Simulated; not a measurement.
# AlGaN2: a line through an energy map, part 2 of 2

How does the energy of AlGaN₂ (P3m1, No. 156; 4 atoms in the cell) vary with amplitude of mode 7 (562 cm⁻¹), at amplitude of mode 4 (181 cm⁻¹) = −0.291 Å?

DFT PBEsol, scalar-relativistic, plane waves, PAW. The steps go on from the part before.

## 7. Point (−0.291 Å, 0.000 Å)

Contents of input.yaml:

```yaml
crystal:
  lattice:
    - [3.1466088224, 0.0, 0.0]
    - [-1.5733044112, 2.7250431759, 0.0]
    - [0.0, 0.0, 5.096396153]
  atoms:
    - { symbol: Al, position: [-0.0924805136, 0.0, 0.999525953] }
    - { symbol: Ga, position: [0.7134867331, 0.3333333333, 0.4972083639] }
    - { symbol: "N", position: [0.579720828, 0.3333333333, 0.1125411865] }
    - { symbol: "N", position: [0.0320326551, 0.0, 0.6271245066] }
basis:
  ecutwfc: 520.0
kpoints:
  mp_grid: { grid: [9, 9, 6] }
hamiltonian:
  xc: pbesol
  pseudopotentials: { kind: paw, paw: { folder: soft_1 } }
scf:
  occupations: { method: gaussian, width: 0.05 }
output:
  forces: true
  stress: true
  eigenvalues: true
```

Started as:

```bash
> dft run input.yaml --threads 1 --pin off --max-ram 2048MiB --backend cpu --events-out ev --progress --plain --runs-dir out
```

Output, shortened:

```text
[...]
SCF converged after 8 iterations
Free energy (F): -5028.483565 eV
[...]
E sigma→0 (E₀):  -5028.483565 eV
Fermi energy:    9.848155 eV
[...]
--- Forces (eV/Å), atoms counted from 1 ---
  atom   1  Al     0.93851987    -0.14863486    -0.19621922
  atom   2  Ga    -1.24577142     0.18139921    -0.30934280
  atom   3  N      0.50317225     0.07054951     0.23480970
  atom   4  N     -0.19593203    -0.10331366     0.27079286
[...]
--- Stress (GPa, compression-positive) ---
       -3.022058       0.202192       1.316351
        0.202234       0.285322      -0.051018
        1.316341      -0.051046      -0.747145
  P = ⅓ Tr σ = -1.1613 GPa (-11.613 kbar)
--- Band table (eV; the first three rows and the last of 244) ---
  k-point 0: bands = ["-7.2252", "-5.8800", "-4.8201", "-4.8155", "-4.5713", "-4.5502", "-3.7668", "1.8479", "7.3722", "7.3935", "8.1235", "8.4507", "8.6379", "11.0584", "13.8455", "17.4700", "18.2452"]
[...]
```

It took 21 s on 1 thread of AMD EPYC 7R43 (Zen 3), shared host; peak memory 0.59 GiB.

That is 305 meV from the zero.

## 8. Point (−0.291 Å, 0.042 Å)

Contents of input.yaml:

```yaml
crystal:
  lattice:
    - [3.1466088224, 0.0, 0.0]
    - [-1.5733044112, 2.7250431759, 0.0]
    - [0.0, 0.0, 5.096396153]
  atoms:
    - { symbol: Al, position: [-0.0928404348, 0.0, 0.999525953] }
    - { symbol: Ga, position: [0.7110959139, 0.3333333333, 0.4972083639] }
    - { symbol: "N", position: [0.5789672792, 0.3333333333, 0.1125411865] }
    - { symbol: "N", position: [0.0453803581, 0.0, 0.6271245066] }
basis:
  ecutwfc: 520.0
kpoints:
  mp_grid: { grid: [9, 9, 6] }
hamiltonian:
  xc: pbesol
  pseudopotentials: { kind: paw, paw: { folder: soft_1 } }
scf:
  occupations: { method: gaussian, width: 0.05 }
output:
  forces: true
  stress: true
  eigenvalues: true
```

Started as:

```bash
> dft run input.yaml --threads 1 --pin off --max-ram 2048MiB --backend cpu --events-out ev --progress --plain --runs-dir out
```

Output, shortened:

```text
[...]
SCF converged after 8 iterations
Free energy (F): -5028.465415 eV
[...]
E sigma→0 (E₀):  -5028.465415 eV
Fermi energy:    9.825065 eV
[...]
--- Forces (eV/Å), atoms counted from 1 ---
  atom   1  Al     0.98174160    -0.14364204    -0.23574814
  atom   2  Ga    -0.63065522     0.14591697    -0.28400105
  atom   3  N      0.54177664     0.08697467     0.21830721
  atom   4  N     -0.89287383    -0.08924897     0.30148442
[...]
--- Stress (GPa, compression-positive) ---
       -3.654418       2.058736       0.261070
        2.058778       0.257960       0.138603
        0.261055       0.138579      -0.814687
  P = ⅓ Tr σ = -1.4037 GPa (-14.037 kbar)
--- Band table (eV; the first three rows and the last of 244) ---
  k-point 0: bands = ["-7.2091", "-5.8734", "-4.8204", "-4.8008", "-4.5622", "-4.5366", "-3.7555", "1.8546", "7.3615", "7.4000", "8.1766", "8.4623", "8.6206", "11.0295", "13.8871", "17.3991", "18.2880"]
[...]
```

It took 23 s on 1 thread of AMD EPYC 7R43 (Zen 3), shared host; peak memory 0.58 GiB.

On the map this point reads 323 meV.

## 9. Grid point (−0.291 Å, 0.084 Å)

Contents of input.yaml:

```yaml
crystal:
  lattice:
    - [3.1466088224, 0.0, 0.0]
    - [-1.5733044112, 2.7250431759, 0.0]
    - [0.0, 0.0, 5.096396153]
  atoms:
    - { symbol: Al, position: [-0.093200356, 0.0, 0.999525953] }
    - { symbol: Ga, position: [0.7087050947, 0.3333333333, 0.4972083639] }
    - { symbol: "N", position: [0.5782137303, 0.3333333333, 0.1125411865] }
    - { symbol: "N", position: [0.0587280611, 0.0, 0.6271245066] }
basis:
  ecutwfc: 520.0
kpoints:
  mp_grid: { grid: [9, 9, 6] }
hamiltonian:
  xc: pbesol
  pseudopotentials: { kind: paw, paw: { folder: soft_1 } }
scf:
  occupations: { method: gaussian, width: 0.05 }
output:
  forces: true
  stress: true
  eigenvalues: true
```

Started as:

```bash
> dft run input.yaml --threads 1 --pin off --max-ram 2048MiB --backend cpu --events-out ev --progress --plain --runs-dir out
```

Output, shortened:

```text
[...]
SCF converged after 8 iterations
Free energy (F): -5028.413193 eV
[...]
E sigma→0 (E₀):  -5028.413193 eV
Fermi energy:    9.822360 eV
[...]
--- Forces (eV/Å), atoms counted from 1 ---
  atom   1  Al     1.02508332    -0.13812616    -0.28107876
  atom   2  Ga    -0.01227389     0.22648380    -0.32837916
  atom   3  N      0.58103412     0.10748196     0.20337717
  atom   4  N     -1.59385344    -0.19583877     0.40612580
[...]
--- Stress (GPa, compression-positive) ---
       -3.740762       3.907259      -0.812499
        3.907301       0.448756       0.065404
       -0.812518       0.065385      -0.716048
  P = ⅓ Tr σ = -1.3360 GPa (-13.360 kbar)
--- Band table (eV; the first three rows and the last of 244) ---
  k-point 0: bands = ["-7.2051", "-5.8786", "-4.8294", "-4.7872", "-4.5597", "-4.5293", "-3.7395", "1.8607", "7.3249", "7.4198", "8.2115", "8.4588", "8.6457", "10.9991", "13.9293", "17.3270", "18.3361"]
[...]
```

It took 18 s on 1 thread of AMD EPYC 7R43 (Zen 3), shared host; peak memory 0.59 GiB.

Energy on the map's scale: 375 meV.

## 10. Point (−0.291 Å, 0.126 Å)

Contents of input.yaml:

```yaml
crystal:
  lattice:
    - [3.1466088224, 0.0, 0.0]
    - [-1.5733044112, 2.7250431759, 0.0]
    - [0.0, 0.0, 5.096396153]
  atoms:
    - { symbol: Al, position: [-0.0935602772, 0.0, 0.999525953] }
    - { symbol: Ga, position: [0.7063142755, 0.3333333333, 0.4972083639] }
    - { symbol: "N", position: [0.5774601814, 0.3333333333, 0.1125411865] }
    - { symbol: "N", position: [0.0720757641, 0.0, 0.6271245066] }
basis:
  ecutwfc: 520.0
kpoints:
  mp_grid: { grid: [9, 9, 6] }
hamiltonian:
  xc: pbesol
  pseudopotentials: { kind: paw, paw: { folder: soft_1 } }
scf:
  occupations: { method: gaussian, width: 0.05 }
output:
  forces: true
  stress: true
  eigenvalues: true
```

Started as:

```bash
> dft run input.yaml --threads 1 --pin off --max-ram 2048MiB --backend cpu --events-out ev --progress --plain --runs-dir out
```

Output, shortened:

```text
Warning: <dir> the record states the generating functional pbe (its physics header spells it `PBE`), which answers neither for hamiltonian.xc's functional nor for the pbesol family's — results may be inconsistent (PPs are generated against a specific XC)
[...]
Warning: RAYON_NUM_THREADS=1 ignored (pool sized by the plan → 1); use --threads N
[...]
[... 5 set-up lines as earlier in the session ...]
[...]
Crystal: 4 atoms, lattice volume = 43.700 Å³
Basis set: ecut = 520 eV, 1165 PW (Γ), exchange–correlation on 48×48×80 points (8 copies of the dense FFT grid, shifted against one another)
Bands: 17, of which v1, the nominal top of the filled ones, is band 13 counted from 1 (12 counted from 0)
[... 1 set-up line as earlier in the session ...]
[...]
SCF iter   1: F=—  HF=-5030.114863 eV  |F-HF|=—  |Δ(HF+E_count)|=         —  Δρ=1.17e-1  dr2=5.86e0  ethr=3.10e-3  ⟨swp⟩=4.9  Hψ=19579  notcnv=0
[...]
SCF iter   8: F=-5028.326311 eV  HF=-5028.326311 eV  |F-HF|=2.40e-9  |Δ(HF+E_count)|=   2.22e-7  Δρ=5.56e-6  dr2=9.08e-9  ethr=3.85e-10  ⟨swp⟩=2.4  Hψ=15681  notcnv=0
[...]
SCF converged after 8 iterations
Free energy (F): -5028.326311 eV
[...]
E sigma→0 (E₀):  -5028.326311 eV
Fermi energy:    9.833274 eV
[...]
--- Forces (eV/Å), atoms counted from 1 ---
  atom   1  Al     1.06783631    -0.13232250    -0.33114649
  atom   2  Ga     0.62572161     0.42466598    -0.44355953
  atom   3  N      0.62104608     0.13214882     0.19004232
  atom   4  N     -2.31461327    -0.42449137     0.58471161
[...]
--- Stress (GPa, compression-positive) ---
       -3.285950       5.797555      -1.948960
        5.797595       0.865006      -0.277623
       -1.948981      -0.277637      -0.435860
  P = ⅓ Tr σ = -0.9523 GPa (-9.523 kbar)
--- Band table (eV; the first three rows and the last of 244) ---
  k-point 0: bands = ["-7.2135", "-5.8958", "-4.8424", "-4.7793", "-4.5637", "-4.5288", "-3.7191", "1.8662", "7.2837", "7.4330", "8.2133", "8.4680", "8.6993", "10.9672", "13.9713", "17.2544", "18.3872"]
[...]
```

Wall time 22 s (1 thread of AMD EPYC 7R43 (Zen 3), shared host); peak memory 0.59 GiB.

On the map this point reads 462 meV.

## 11. What came out

The summary covers parts 1 to 2.

```
amplitude of mode 7 (562 cm⁻¹), largest displacement (Å)  step  energy (meV)  slope (meV per Å)  pressure (GPa)  band gap on the k-mesh (eV)  largest force on an atom (eV/Å)
                                                  −0.126     3           461              −2569            1.45                        2.352                             3.49
                                                  −0.084     4           372              −1657            0.26                        2.377                             2.67
                                                  −0.042     6           321               −798           −0.61                        2.403                             1.95
                                                   0.000     7           305                 27           −1.16                        2.420                             1.30
                                                   0.042     8           323                837           −1.40                        2.409                             1.02
                                                   0.084     9           375               1652           −1.34                        2.353                             1.66
                                                   0.126    10           462               2491           −0.95                        2.268                             2.42
```

Energies count from the relaxed high-symmetry cell. Slopes come from the forces (and the stress, where the cell changes), not from differences of energies.

```
                                                                                                           run        outcome
step 5, run with occupations.method tetrahedron_uncorrected, ecutwfc left out, width left out (against step 4)  +1.6 meV/atom
```

The lowest point of the line is at 0.000 Å, 305 meV from the zero. A fit to energies and slopes at the lowest point and its two neighbours puts the minimum at −0.0015 Å, with a curvature of about 19000 meV per Å². The highest point computed, at 0.126 Å, lies 157 meV above the lowest. This is one cut through a surface in two coordinates; the map's lowest point lies off it.

The gaps are Kohn-Sham values of a semilocal functional, not quasiparticle or optical gaps. Such gaps usually fall short of the measured ones.
